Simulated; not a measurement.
# SnO2: random displacements

This session takes SnO2 and sets out to compute energies and forces of randomly disturbed cells.

Method: DFT r2SCAN, scalar-relativistic, plane waves, PAW.

## 1. The starting structure

The structure is tetragonal, space group I4_1/amd (No. 141). The conventional cell has a = 4.000 Å, b = 4.000 Å, c = 10.247 Å, α = 90.00°, β = 90.00°, γ = 90.00°. Sn (site symmetry -4m2) is surrounded by 6 O at 2.06 to 2.09 Å. Around O (site symmetry 2mm) lie 3 Sn at 2.06 to 2.09 Å.

Structure file:

```xyz
6
Lattice="-2.0001 2.0001 5.1237 2.0001 -2.0001 5.1237 2.0001 2.0001 -5.1237" Properties=species:S:1:pos:R:3 pbc="T T T"
Sn    0.0000    2.0001    2.5618
Sn    0.0000    0.0000    0.0000
O     0.0000    0.0000    8.1623
O     0.0000    2.0001    4.6469
O     0.0000    0.0000    2.0851
O     0.0000    2.0001    0.4767
```

The structure comes from the Materials Project (structure only).

## 2. Probe: one point at the start

The input, input.yaml:

```yaml
crystal:
  lattice:
    - [-2.0000686112, 2.0000686112, 5.1236788559]
    - [2.0000686112, -2.0000686112, 5.1236788559]
    - [2.0000686112, 2.0000686112, -5.1236788559]
  atoms:
    - { symbol: Sn, position: [0.75, 0.25, 0.5] }
    - { symbol: Sn, position: [0.0, 0.0, 0.0] }
    - { symbol: O, position: [0.79652259, 0.79652259, 0.0] }
    - { symbol: O, position: [0.95347741, 0.45347741, 0.5] }
    - { symbol: O, position: [0.20347741, 0.20347741, 0.0] }
    - { symbol: O, position: [0.54652259, 0.04652259, 0.5] }
basis:
  ecutwfc: 500
kpoints:
  mp_grid: { grid: [6, 6, 6] }
hamiltonian:
  xc: r2scan
scf:
  occupations: { method: gaussian, width: 0.1 }
output:
  forces: true
  stress: true
  eigenvalues: true
```

Started as:

```sh
dft run input.yaml --threads 2 --pin off --max-ram 5120MiB --backend cpu --events-out ev --progress --plain --runs-dir out
```

Output (excerpt; [...] marks lines left out):

```text
[...]
SCF converged after 7 iterations
Free energy (F): -14351.911956 eV
[...]
E sigma→0 (E₀):  -14351.911956 eV
Fermi energy:    7.695355 eV
[...]
--- Forces (eV/Å), atoms counted from 1 ---
  atom   1  Sn     0.00000000     0.00000000     0.00000000
  atom   2  Sn     0.00000000     0.00000000     0.00000000
  atom   3  O     -0.00000000    -0.00000000     0.05080954
  atom   4  O      0.00000000    -0.00000000    -0.05080954
  atom   5  O      0.00000000     0.00000000    -0.05080954
  atom   6  O      0.00000000    -0.00000000     0.05080954
[...]
--- Stress (GPa, compression-positive) ---
       -0.622864       0.000000       0.000000
        0.000000      -0.622864      -0.000000
        0.000000      -0.000000      -1.414156
  P = ⅓ Tr σ = -0.8866 GPa (-8.866 kbar)
--- Band table (eV; the first three rows and the last of 30) ---
[...]
```

Wall time 6 s (2 threads of Arm Neoverse V2, shared host); peak memory 0.55 GiB.

No relaxation comes first: the listed cell is the starting point.

## 3. The reference: the undisturbed cell on the scan's mesh

Changes to input.yaml since step 2:

```diff
@@ -15,3 +15,3 @@
 kpoints:
-  mp_grid: { grid: [6, 6, 6] }
+  mp_grid: { grid: [10, 10, 10] }
 hamiltonian:
@@ -19,3 +19,3 @@
 scf:
-  occupations: { method: gaussian, width: 0.1 }
+  occupations: { method: gaussian, width: 0.05 }
 output:
@@ -24 +24,5 @@
   eigenvalues: true
+  write_density: true
+  write_potential: true
+  elf: true
+  volumetric_format: npy
```

Started as:

```sh
dft run input.yaml --threads 2 --pin off --max-ram 5120MiB --backend cpu --events-out ev --progress --plain --runs-dir out
```

Output (excerpt; [...] marks lines left out):

```text
Warning: RAYON_NUM_THREADS=2 ignored (pool sized by the plan → 2); use --threads N
[...]
Pseudopotentials: kind: paw
Pseudopotential: Sn, paw, valence charge 14, recommended cutoff 500 eV (meta_gga), Sn.paw
Pseudopotential: O, paw, valence charge 6, recommended cutoff 500 eV (meta_gga), O.paw
Functional definition: r2SCAN
[...]
Crystal: 6 atoms, lattice volume = 81.984 Å³
Basis set: ecut = 500 eV, 2099 PW (Γ), exchange–correlation on 180×180×180 points (64 copies of the dense FFT grid, shifted against one another)
Bands: 32, of which v1, the nominal top of the filled ones, is band 26 counted from 1 (25 counted from 0)
Symmetry: 16 space group operations
Space group: I41/amd (ITA 141), of the structure as read, at distance tolerance 4.3e-5 Å
k-points: 102 of 1000
[...]
SCF iter   1: F=—  HF=-14351.805667 eV  |F-HF|=—  |Δ(HF+E_count)|=         —  Δρ=1.10e-2  dr2=7.46e-2  dr2_τ=2.72e-1  ethr=1.77e-3  ⟨swp⟩=6.1  Hψ=14404  notcnv=0  defer=12
[...]
SCF iter   7: F=-14351.911988 eV  HF=-14351.911988 eV  |F-HF|=1.15e-8  |Δ(HF+E_count)|=   1.24e-7  Δρ=6.77e-6  dr2=3.98e-8  dr2_τ=2.45e-9  ethr=1.92e-10  ⟨swp⟩=13.3  Hψ=26635  notcnv=0
[...]
SCF converged after 7 iterations
Free energy (F): -14351.911988 eV
[...]
E sigma→0 (E₀):  -14351.911988 eV
Fermi energy:    7.695230 eV
[...]
--- Forces (eV/Å), atoms counted from 1 ---
  atom   1  Sn    -0.00000000     0.00000000     0.00000000
  atom   2  Sn    -0.00000000     0.00000000     0.00000000
  atom   3  O     -0.00000000     0.00000000     0.05078399
  atom   4  O      0.00000000     0.00000000    -0.05078399
  atom   5  O      0.00000000    -0.00000000    -0.05078399
  atom   6  O      0.00000000     0.00000000     0.05078399
[...]
--- Stress (GPa, compression-positive) ---
       -0.622701       0.000000      -0.000000
        0.000000      -0.622701       0.000000
       -0.000000       0.000000      -1.413233
  P = ⅓ Tr σ = -0.8862 GPa (-8.862 kbar)
--- Band table (eV; the first three rows and the last of 102) ---
[...]
```

Run time: 22 s. Hardware: 2 threads of Arm Neoverse V2, shared host; peak memory 0.92 GiB.

Axes a, b and c in the maps are those of this run's conventional cell (a, b, c = 4.000, 4.000, 10.247 Å).

Density in a lattice plane of the grid's cell (edges 4.00 and 10.25 Å, at 0.000 of the third edge), which holds Sn and O.

Ten even steps from '0' (0.01 e/Å³) to '9' (17.12 e/Å³):
```
3100242001
0000010000
1000000000
4200131002
1100494001
0000131000
0000000000
0000010000
0000242000
0000010000
0000000000
0000000000
0000000000
0000000000
1000000000
4200000002
1000000000
0000000000
3100000001
9400111004
```
Columns run along the first of these edges and rows up along the second, over one cell in 10 and 20 even steps from the bottom left corner. Atoms in the plane (fractional): Sn at (0.50, 0.75), Sn at (0.00, 0.00), O at (0.00, 0.80), O at (0.50, 0.95), O at (0.00, 0.20), O at (0.50, 0.55).

ELF in the same plane.

Ten even steps from ' ' (0.00) to '@' (0.83):
```
  ....##%%--%%##....
--::..==@@@@@@==..::
@@@@==..::--::..==@@
--%%##....  ....##%%
@@@@++::      ::++@@
##++::::..  ..::::++
      ::::--::::    
    --%%@@@@@@%%--  
    ++@@@@--@@@@++  
    --%%@@@@@@%%--  
      --**##**--    
                    
                    
##**--          --**
@@@@%%--      --%%@@
--@@@@++      ++@@@@
@@@@%%--      --%%@@
--::::          ::::
  ..::::++##++::::..
    ::++@@@@@@++::  
```
Columns run along the first of these edges and rows up along the second, over one cell in 10 and 20 even steps from the bottom left corner. Atoms in the plane (fractional): Sn at (0.50, 0.75), Sn at (0.00, 0.00), O at (0.00, 0.80), O at (0.50, 0.95), O at (0.00, 0.20), O at (0.50, 0.55).

Both are smooth fields of the valence electrons: close to the nuclei they are not physical.

Maxima of ELF outside the ion cores: 0.85 beside O, off the lines to its neighbours, 0.6 Å from O.

Reference values: F = -14351.9120 eV; pressure -0.89 GPa; largest force 0.051 eV/Å; gap on the mesh 2.28 eV.

## 4. The scan: random displacements

All atoms are moved at random with no net shift, in some cells together with a random strain.

## 5. Point rms move = 0.509 Å

The input, input.yaml:

```yaml
crystal:
  lattice:
    - [-2.0132750651, 1.9124273404, 5.2104081733]
    - [1.9308132161, -1.9658375463, 5.1990676344]
    - [2.0813697867, 2.0339322679, -5.2312572701]
  atoms:
    - { symbol: Sn, position: [0.8282321188, 0.2301018496, 0.4962143577] }
    - { symbol: Sn, position: [-0.0142383058, -0.1491396624, -0.052233808] }
    - { symbol: O, position: [0.8779252704, 0.911598269, 0.1951397601] }
    - { symbol: O, position: [0.9968563159, 0.4415772374, 0.4589004418] }
    - { symbol: O, position: [0.110417431, 0.2238621041, -0.0928572006] }
    - { symbol: O, position: [0.4508071696, 0.0920002023, 0.494836449] }
basis:
  ecutwfc: 500
kpoints:
  mp_grid: { grid: [10, 10, 10] }
hamiltonian:
  xc: r2scan
scf:
  occupations: { method: gaussian, width: 0.05 }
output:
  forces: true
  stress: true
  eigenvalues: true
```

Started as:

```sh
dft run input.yaml --threads 2 --pin off --max-ram 5120MiB --backend cpu --events-out ev --progress --plain --runs-dir out
```

Output (excerpt; [...] marks lines left out):

```text
Warning: RAYON_NUM_THREADS=2 ignored (pool sized by the plan → 2); use --threads N
[...]
Pseudopotentials: kind: paw
Pseudopotential: Sn, paw, valence charge 14, recommended cutoff 500 eV (meta_gga), Sn.paw
Pseudopotential: O, paw, valence charge 6, recommended cutoff 500 eV (meta_gga), O.paw
Functional definition: r2SCAN
[...]
Crystal: 6 atoms, lattice volume = 82.378 Å³
Basis set: ecut = 500 eV, 2083 PW (Γ), FFT grids on a1+a3, a2+a3, −a2, exchange–correlation on 120×120×180 points (64 copies of the dense FFT grid, shifted against one another)
Bands: 32, of which v1, the nominal top of the filled ones, is band 26 counted from 1 (25 counted from 0)
Symmetry: 1 space group operations
Space group: P1 (ITA 1), of the structure as read, at distance tolerance 4.4e-5 Å
k-points: 504 of 1000 (time reversal used)
[...]
SCF iter  11: F=-14327.722149 eV  HF=-14327.722149 eV  |F-HF|=1.04e-8  |Δ(HF+E_count)|=   1.64e-8  Δρ=8.03e-6  dr2=7.23e-8  dr2_τ=4.75e-9  ethr=1.92e-10  ⟨swp⟩=10.3  Hψ=77525  notcnv=0
[...]
SCF converged after 11 iterations
Free energy (F): -14327.722149 eV
[...]
E sigma→0 (E₀):  -14327.721990 eV
Entropy (-TS):   -0.000317 eV (-0.053 meV/atom)
Fermi energy:    7.851310 eV
[...]
--- Forces (eV/Å), atoms counted from 1 ---
  atom   1  Sn    60.31442349   -22.66344298    -6.24791892
  atom   2  Sn     0.76250299    -3.42735910    11.82449628
  atom   3  O    -65.27155504     3.41413420     2.81674981
  atom   4  O      0.37908636    -1.30899023    -0.94642848
  atom   5  O      5.04602814    19.84645769    -8.45259974
  atom   6  O     -1.23037519     4.13917585     1.00576103
[...]
--- Stress (GPa, compression-positive) ---
      220.450275       2.532073     -31.809074
        2.532079      46.858035     -20.397873
      -31.809101     -20.397884      43.046482
  P = ⅓ Tr σ = 103.4516 GPa (1034.516 kbar)
--- Band table (eV; the first three rows and the last of 504) ---
[...]
```

Wall time 2.9 min (2 threads of Arm Neoverse V2, shared host); peak memory 1.4 GiB.

## 6. Point rms move = 0.238 Å

The input, input.yaml:

```yaml
crystal:
  lattice:
    - [-1.8861436004, 1.6979377188, 4.9378710703]
    - [1.9237175178, -2.1089893484, 5.1129956048]
    - [1.8858227711, 2.1086685191, -5.0983283287]
  atoms:
    - { symbol: Sn, position: [0.7715988414, 0.2411032858, 0.4957012231] }
    - { symbol: Sn, position: [-0.0274764818, -0.0285252754, -0.0765450282] }
    - { symbol: O, position: [0.8081262371, 0.7793749655, -0.0085789944] }
    - { symbol: O, position: [0.9499941935, 0.4645322856, 0.5106936743] }
    - { symbol: O, position: [0.2508987065, 0.2923890654, 0.1051480526] }
    - { symbol: O, position: [0.4968585032, 0.001125673, 0.4735810726] }
basis:
  ecutwfc: 500
kpoints:
  mp_grid: { grid: [10, 10, 10] }
hamiltonian:
  xc: r2scan
scf:
  occupations: { method: gaussian, width: 0.05 }
output:
  forces: true
  stress: true
  eigenvalues: true
```

Started as:

```sh
dft run input.yaml --threads 2 --pin off --max-ram 5120MiB --backend cpu --events-out ev --progress --plain --runs-dir out
```

Output (excerpt; [...] marks lines left out):

```text
[...]
SCF converged after 8 iterations
Free energy (F): -14349.197168 eV
[...]
E sigma→0 (E₀):  -14349.197168 eV
Fermi energy:    9.912449 eV
[...]
--- Forces (eV/Å), atoms counted from 1 ---
  atom   1  Sn    -0.58715473     3.37883443    -0.84328302
  atom   2  Sn     5.03035007     3.17957781    -0.21334506
  atom   3  O      2.17550788     0.25350223    -0.58580917
  atom   4  O     -6.01780996    -0.04588752     1.27363664
  atom   5  O     -1.01968071    -3.92558521    -2.38100270
  atom   6  O      0.41878293    -2.84045560     2.74981139
[...]
--- Stress (GPa, compression-positive) ---
       33.895816      -3.453821       5.246690
       -3.453820      40.317732       3.865912
        5.246691       3.865911      13.082489
  P = ⅓ Tr σ = 29.0987 GPa (290.987 kbar)
--- Band table (eV; the first three rows and the last of 504) ---
[...]
```

It took 1.9 min on 2 threads of Arm Neoverse V2, shared host; peak memory 1.3 GiB.

## 7. rms move = 0.547 Å

The input, input.yaml:

```yaml
crystal:
  lattice:
    - [-2.0000686112, 2.0000686112, 5.1236788559]
    - [2.0000686112, -2.0000686112, 5.1236788559]
    - [2.0000686112, 2.0000686112, -5.1236788559]
  atoms:
    - { symbol: Sn, position: [0.8274719798, 0.3559304499, 0.5986371876] }
    - { symbol: Sn, position: [0.0741263226, 0.0632654642, 0.1363753862] }
    - { symbol: O, position: [0.9440827302, 0.7484990733, 0.0724002627] }
    - { symbol: O, position: [0.9707197711, 0.4739850242, 0.5044533419] }
    - { symbol: O, position: [0.0205787407, 0.0578676121, -0.2503531599] }
    - { symbol: O, position: [0.4130204555, 0.0504523762, 0.4384869815] }
basis:
  ecutwfc: 500
kpoints:
  mp_grid: { grid: [10, 10, 10] }
hamiltonian:
  xc: r2scan
scf:
  occupations: { method: gaussian, width: 0.05 }
output:
  forces: true
  stress: true
  eigenvalues: true
```

Started as:

```sh
dft run input.yaml --threads 2 --pin off --max-ram 5120MiB --backend cpu --events-out ev --progress --plain --runs-dir out
```

Output (excerpt; [...] marks lines left out):

```text
Warning: RAYON_NUM_THREADS=2 ignored (pool sized by the plan → 2); use --threads N
[...]
Pseudopotentials: kind: paw
Pseudopotential: Sn, paw, valence charge 14, recommended cutoff 500 eV (meta_gga), Sn.paw
Pseudopotential: O, paw, valence charge 6, recommended cutoff 500 eV (meta_gga), O.paw
Functional definition: r2SCAN
[...]
Crystal: 6 atoms, lattice volume = 81.984 Å³
Basis set: ecut = 500 eV, 2099 PW (Γ), FFT grids on a1+a3, a2+a3, a3, exchange–correlation on 120×120×180 points (64 copies of the dense FFT grid, shifted against one another)
Bands: 32, of which v1, the nominal top of the filled ones, is band 26 counted from 1 (25 counted from 0)
Symmetry: 1 space group operations
Space group: P1 (ITA 1), of the structure as read, at distance tolerance 4.3e-5 Å
k-points: 504 of 1000 (time reversal used)
[...]
SCF iter   1: F=—  HF=-14327.478221 eV  |F-HF|=—  |Δ(HF+E_count)|=         —  Δρ=2.48e-2  dr2=4.01e-1  dr2_τ=9.72e-1  ethr=1.77e-3  ⟨swp⟩=6.5  Hψ=83333  notcnv=0  defer=115
[...]
SCF iter   9: F=-14327.556334 eV  HF=-14327.556334 eV  |F-HF|=9.93e-10  |Δ(HF+E_count)|=   5.52e-8  Δρ=5.24e-6  dr2=2.25e-8  dr2_τ=1.64e-9  ethr=1.92e-10  ⟨swp⟩=10.8  Hψ=83211  notcnv=0
[...]
SCF converged after 9 iterations
Free energy (F): -14327.556334 eV
[...]
E sigma→0 (E₀):  -14327.556334 eV
Fermi energy:    8.042142 eV
[...]
--- Forces (eV/Å), atoms counted from 1 ---
  atom   1  Sn   -22.05886033    -5.01175984    -9.15458775
  atom   2  Sn     0.54391218   -79.95182396    -2.86992712
  atom   3  O     22.64913359     3.58493970     0.55876491
  atom   4  O      4.21371809    -2.63015231     1.23399617
  atom   5  O      0.48726281     1.54263964     1.90423768
  atom   6  O     -5.83514796    82.46610318     8.32746711
[...]
--- Stress (GPa, compression-positive) ---
      101.920743      -3.218959      -3.133100
       -3.218954     210.027214      25.099701
       -3.133103      25.099723      39.024780
  P = ⅓ Tr σ = 116.9909 GPa (1169.909 kbar)
--- Band table (eV; the first three rows and the last of 504) ---
[...]
```

Wall time 2.2 min (2 threads of Arm Neoverse V2, shared host); peak memory 1.4 GiB.

## 8. At rms move = 0.084 Å

The input, input.yaml:

```yaml
crystal:
  lattice:
    - [-2.0000686112, 2.0000686112, 5.1236788559]
    - [2.0000686112, -2.0000686112, 5.1236788559]
    - [2.0000686112, 2.0000686112, -5.1236788559]
  atoms:
    - { symbol: Sn, position: [0.7351469617, 0.2321489766, 0.4711465497] }
    - { symbol: Sn, position: [-0.0086692759, -0.0012182411, -0.0194629602] }
    - { symbol: O, position: [0.781749318, 0.8056884319, 0.0006636092] }
    - { symbol: O, position: [0.9504244632, 0.4387165515, 0.4820968978] }
    - { symbol: O, position: [0.2294528095, 0.2227947683, 0.0433445066] }
    - { symbol: O, position: [0.5618957235, 0.0518695127, 0.5222113969] }
basis:
  ecutwfc: 500
kpoints:
  mp_grid: { grid: [10, 10, 10] }
hamiltonian:
  xc: r2scan
scf:
  occupations: { method: gaussian, width: 0.05 }
output:
  forces: true
  stress: true
  eigenvalues: true
```

Started as:

```sh
dft run input.yaml --threads 2 --pin off --max-ram 5120MiB --backend cpu --events-out ev --progress --plain --runs-dir out
```

Output (excerpt; [...] marks lines left out):

```text
Warning: RAYON_NUM_THREADS=2 ignored (pool sized by the plan → 2); use --threads N
[...]
Pseudopotentials: kind: paw
Pseudopotential: Sn, paw, valence charge 14, recommended cutoff 500 eV (meta_gga), Sn.paw
Pseudopotential: O, paw, valence charge 6, recommended cutoff 500 eV (meta_gga), O.paw
Functional definition: r2SCAN
[...]
Crystal: 6 atoms, lattice volume = 81.984 Å³
Basis set: ecut = 500 eV, 2099 PW (Γ), FFT grids on a1+a3, a2+a3, a3, exchange–correlation on 120×120×180 points (64 copies of the dense FFT grid, shifted against one another)
Bands: 32, of which v1, the nominal top of the filled ones, is band 26 counted from 1 (25 counted from 0)
Symmetry: 1 space group operations
Space group: P1 (ITA 1), of the structure as read, at distance tolerance 4.3e-5 Å
k-points: 504 of 1000 (time reversal used)
[...]
SCF iter   1: F=—  HF=-14351.226118 eV  |F-HF|=—  |Δ(HF+E_count)|=         —  Δρ=1.09e-2  dr2=7.52e-2  dr2_τ=2.86e-1  ethr=1.77e-3  ⟨swp⟩=6.2  Hψ=72136  notcnv=0  defer=64
[...]
SCF iter   8: F=-14351.333431 eV  HF=-14351.333431 eV  |F-HF|=4.96e-8  |Δ(HF+E_count)|=   1.03e-7  Δρ=9.25e-6  dr2=6.66e-8  dr2_τ=5.99e-9  ethr=1.92e-10  ⟨swp⟩=9.5  Hψ=70803  notcnv=0
[...]
SCF converged after 8 iterations
Free energy (F): -14351.333431 eV
[...]
E sigma→0 (E₀):  -14351.333431 eV
Fermi energy:    7.704983 eV
[...]
--- Forces (eV/Å), atoms counted from 1 ---
  atom   1  Sn     1.86465306     2.67353006     0.96426176
  atom   2  Sn    -0.37443819     2.16991643    -1.61106665
  atom   3  O     -2.51225312     0.34154986     0.69088066
  atom   4  O      1.41352636     0.19061365    -0.02206579
  atom   5  O     -0.10505909    -3.27285356    -0.38645855
  atom   6  O     -0.28644493    -2.10271308     0.36445523
[...]
--- Stress (GPa, compression-positive) ---
       -0.623741      -0.828650      -0.589804
       -0.828652       9.707416       0.061010
       -0.589803       0.061010      -1.755076
  P = ⅓ Tr σ = 2.4429 GPa (24.429 kbar)
--- Band table (eV; the first three rows and the last of 504) ---
[...]
```

Wall time 2 min (2 threads of Arm Neoverse V2, shared host); peak memory 1.4 GiB.

## 9. Point rms move = 0.163 Å

The input, input.yaml:

```yaml
crystal:
  lattice:
    - [-1.9543930179, 1.9808799946, 5.1275090381]
    - [2.009976015, -2.0090421092, 5.1601996056]
    - [1.9612437412, 2.0158928325, -5.1385023425]
  atoms:
    - { symbol: Sn, position: [0.7568116096, 0.2661921351, 0.5471078894] }
    - { symbol: Sn, position: [-0.0391477028, -0.0308966575, -0.0855432312] }
    - { symbol: O, position: [0.8237206358, 0.8197573034, 0.0296386048] }
    - { symbol: O, position: [0.9405552417, 0.4373381085, 0.4942965282] }
    - { symbol: O, position: [0.2000644064, 0.211370465, 0.0173418763] }
    - { symbol: O, position: [0.5679958093, 0.0462386455, 0.4971583324] }
basis:
  ecutwfc: 500
kpoints:
  mp_grid: { grid: [10, 10, 10] }
hamiltonian:
  xc: r2scan
scf:
  occupations: { method: gaussian, width: 0.05 }
output:
  forces: true
  stress: true
  eigenvalues: true
```

Started as:

```sh
dft run input.yaml --threads 2 --pin off --max-ram 5120MiB --backend cpu --events-out ev --progress --plain --runs-dir out
```

Output (excerpt; [...] marks lines left out):

```text
[...]
SCF converged after 8 iterations
Free energy (F): -14350.428839 eV
[...]
E sigma→0 (E₀):  -14350.428839 eV
Fermi energy:    7.976348 eV
[...]
--- Forces (eV/Å), atoms counted from 1 ---
  atom   1  Sn    -0.14904392    -1.53337605     6.53469551
  atom   2  Sn     1.16214182     4.70747254    -4.21371529
  atom   3  O     -0.03661216    -0.15391877    -1.44426572
  atom   4  O     -0.87688938    -0.18758052     1.42958216
  atom   5  O      0.11179937     1.48054977     1.17664585
  atom   6  O     -0.21137060    -4.31312682    -3.48292750
[...]
--- Stress (GPa, compression-positive) ---
       -3.050191      -1.899506       6.679763
       -1.899507      19.083307      -5.969897
        6.679763      -5.969898      20.295171
  P = ⅓ Tr σ = 12.1094 GPa (121.094 kbar)
--- Band table (eV; the first three rows and the last of 504) ---
[...]
```

Wall time 2 min (2 threads of Arm Neoverse V2, shared host); peak memory 1.4 GiB.

(Continued in part 2 of 2.)
